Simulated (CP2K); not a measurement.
A run of CP2K 2026.2:

The input lirh_bands.inp:

```
&GLOBAL
  PROJECT lirh_bands
  RUN_TYPE ENERGY_FORCE
  PRINT_LEVEL LOW
&END GLOBAL
&FORCE_EVAL
  METHOD QS
  STRESS_TENSOR ANALYTICAL
  &DFT
    BASIS_SET_FILE_NAME BASIS_MOLOPT_UZH
    POTENTIAL_FILE_NAME POTENTIAL_UZH
    &MGRID
      CUTOFF 675
      REL_CUTOFF 60
      NGRIDS 4
    &END MGRID
    &QS
      METHOD GPW
      EPS_DEFAULT 1.0E-10
    &END QS
    &KPOINTS
      SCHEME MONKHORST-PACK 11 11 6
      GAMMA_CENTERED T
      SYMMETRY T
      SYMMETRY_BACKEND SPGLIB
    &END KPOINTS
    &SCF
      SCF_GUESS ATOMIC
      EPS_SCF 1.0E-6
      MAX_SCF 100
      ADDED_MOS 13
      CHOLESKY OFF
      EPS_EIGVAL 1.0E-7
      &DIAGONALIZATION ON
        ALGORITHM STANDARD
      &END DIAGONALIZATION
      &MIXING ON
        METHOD BROYDEN_MIXING
        ALPHA 0.4
        BETA 1.5
        NBUFFER 8
      &END MIXING
      &SMEAR ON
        METHOD FERMI_DIRAC
        ELECTRONIC_TEMPERATURE 580.23
      &END SMEAR
    &END SCF
    &XC
      &XC_FUNCTIONAL
        &MGGA_X_R2SCAN
        &END MGGA_X_R2SCAN
        &MGGA_C_R2SCAN
        &END MGGA_C_R2SCAN
      &END XC_FUNCTIONAL
    &END XC
    &PRINT
      &KPOINTS ON
      &END KPOINTS
      &MULLIKEN ON
      &END MULLIKEN
      &MO ON
        ENERGIES T
        OCCUPATION_NUMBERS T
        &EACH
          QS_SCF 0
        &END EACH
        ADD_LAST NUMERIC
      &END MO
      &BAND_STRUCTURE
        FILE_NAME bands.bs
        ADDED_MOS 6
        &KPOINT_SET
          UNITS B_VECTOR
          NPOINTS 8
          SPECIAL_POINT GAMMA 0.00000000 0.00000000 0.00000000
          SPECIAL_POINT M 0.50000000 0.00000000 0.00000000
          SPECIAL_POINT K 0.33333333 0.33333333 0.00000000
          SPECIAL_POINT GAMMA 0.00000000 0.00000000 0.00000000
          SPECIAL_POINT A 0.00000000 0.00000000 0.50000000
          SPECIAL_POINT L 0.50000000 0.00000000 0.50000000
          SPECIAL_POINT H 0.33333333 0.33333333 0.50000000
          SPECIAL_POINT A 0.00000000 0.00000000 0.50000000
        &END KPOINT_SET
        &KPOINT_SET
          UNITS B_VECTOR
          NPOINTS 8
          SPECIAL_POINT L 0.50000000 0.00000000 0.50000000
          SPECIAL_POINT M 0.50000000 0.00000000 0.00000000
        &END KPOINT_SET
        &KPOINT_SET
          UNITS B_VECTOR
          NPOINTS 8
          SPECIAL_POINT K 0.33333333 0.33333333 0.00000000
          SPECIAL_POINT H 0.33333333 0.33333333 0.50000000
        &END KPOINT_SET
      &END BAND_STRUCTURE
    &END PRINT
  &END DFT
  &SUBSYS
    &CELL
      A 2.6523004602 0.0000000000 0.0000000000
      B -1.3261502301 2.2969595770 0.0000000000
      C 0.0000000000 0.0000000000 4.3266044100
      PERIODIC XYZ
    &END CELL
    &COORD
      SCALED
      Rh  0.6666666667 0.3333333333 0.0000000000
      Li  0.0000000000 0.0000000000 0.5000000000
    &END COORD
    &KIND Rh
      BASIS_SET TZVP-MOLOPT-SCAN-GTH-q17
      POTENTIAL GTH-SCAN-q17
    &END KIND
    &KIND Li
      BASIS_SET TZVP-MOLOPT-SCAN-GTH-q3
      POTENTIAL GTH-SCAN-q3
    &END KIND
    &PRINT
      &ATOMIC_COORDINATES ON
      &END ATOMIC_COORDINATES
      &CELL ON
      &END CELL
    &END PRINT
  &END SUBSYS
  &PRINT
    &FORCES ON
    &END FORCES
    &STRESS_TENSOR ON
    &END STRESS_TENSOR
  &END PRINT
&END FORCE_EVAL
```

Potentials or basis: POTENTIAL_UZH Rh GTH-SCAN-q17, Li GTH-SCAN-q3; TZVP-MOLOPT-SCAN-GTH basis.

Run with:

```console
$ OMP_NUM_THREADS=1 cp2k.psmp -i lirh_bands.inp -o lirh_bands.out
```

Hardware: 1 thread of Arm Neoverse V2 (shared host).

Q: Estimate the wall time of this run.

A: It took 4.2 min on 1 thread of Arm Neoverse V2 (shared host), peak memory 0.34 GiB. Counts: scf iterations 17, k points 64, basis 42, bands 23, force evaluations 1.
